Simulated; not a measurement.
Runs of the program on TePdSe. Symmetry: P3m1, No. 156, trigonal system. The conventional cell has a = 3.927 Å, b = 3.927 Å, c = 5.029 Å, α = 90.00°, β = 90.00°, γ = 120.00°. Around Te (site symmetry 3m) lie 3 Pd at 2.66 Å. Pd (site symmetry 3m) has 3 Se at 2.60 Å and 3 Te at 2.66 Å as nearest neighbours. Se (site symmetry 3m) is surrounded by 3 Pd at 2.60 Å. The cell comes from a database or a generator and needn't be the stable form of this composition.

| task | level | potentials or basis | spin | k mesh | cutoff (eV) | pressure (GPa) | V0 of scaled cells (Å³/atom) | B0 (GPa) | largest force (eV/Å) |
| --- | --- | --- | --- | --- | --- | --- | --- | --- | --- |
| equation of state | LDA | all-electron LAPW, scalar-relativistic | off | 8 × 8 × 5 | - | - | 21.24 | 113 | - |
| band structure | PBEsol | all-electron LAPW, scalar-relativistic | off | 8 × 8 × 5 | 264 | (a) | - | - | 0.12 |
| band structure | PBEsol | all-electron LAPW, relativistic spinors | SOC, no magnetisation | 6 × 6 × 4 | 264 | -2.8 | - | - | (c) |
| band structure | LDA | all-electron LAPW, scalar-relativistic | off | 8 × 8 × 5 | 264 | -5.2 | - | - | (b) |
| equation of state | r2SCAN | all-electron LAPW, scalar-relativistic | off | 8 × 8 × 5 | - | - | 22.42 | 96 | - |

Alike in all rows: cell as given; smearing fermi-dirac 0.05 eV; basis error allowed 0.002 eV/atom.

Fill in the values left out.

(a) -3.0; (b) 0.25; (c) 0.15.

Caveats: the cell was scaled at fixed shape and fractional positions, which overstates the stiffness of a crystal with free parameters, most of all of layers and chains (some runs); the k mesh is thin for a metal, which can move the energy by tens of meV per atom (some runs).

Wall-clock times with 3 atoms in the input: PBEsol band structure, 40 s; LDA band structure, 40 s; PBEsol band structure with spin-orbit coupling, 3.1 min; LDA equation of state, 5.6 min; r2SCAN equation of state, 6.6 min. They ran on 2 threads of various Arm Neoverse processors. The times give a sense of scale, and aren't a controlled comparison. The hosts were shared with other jobs. The program was a development build.
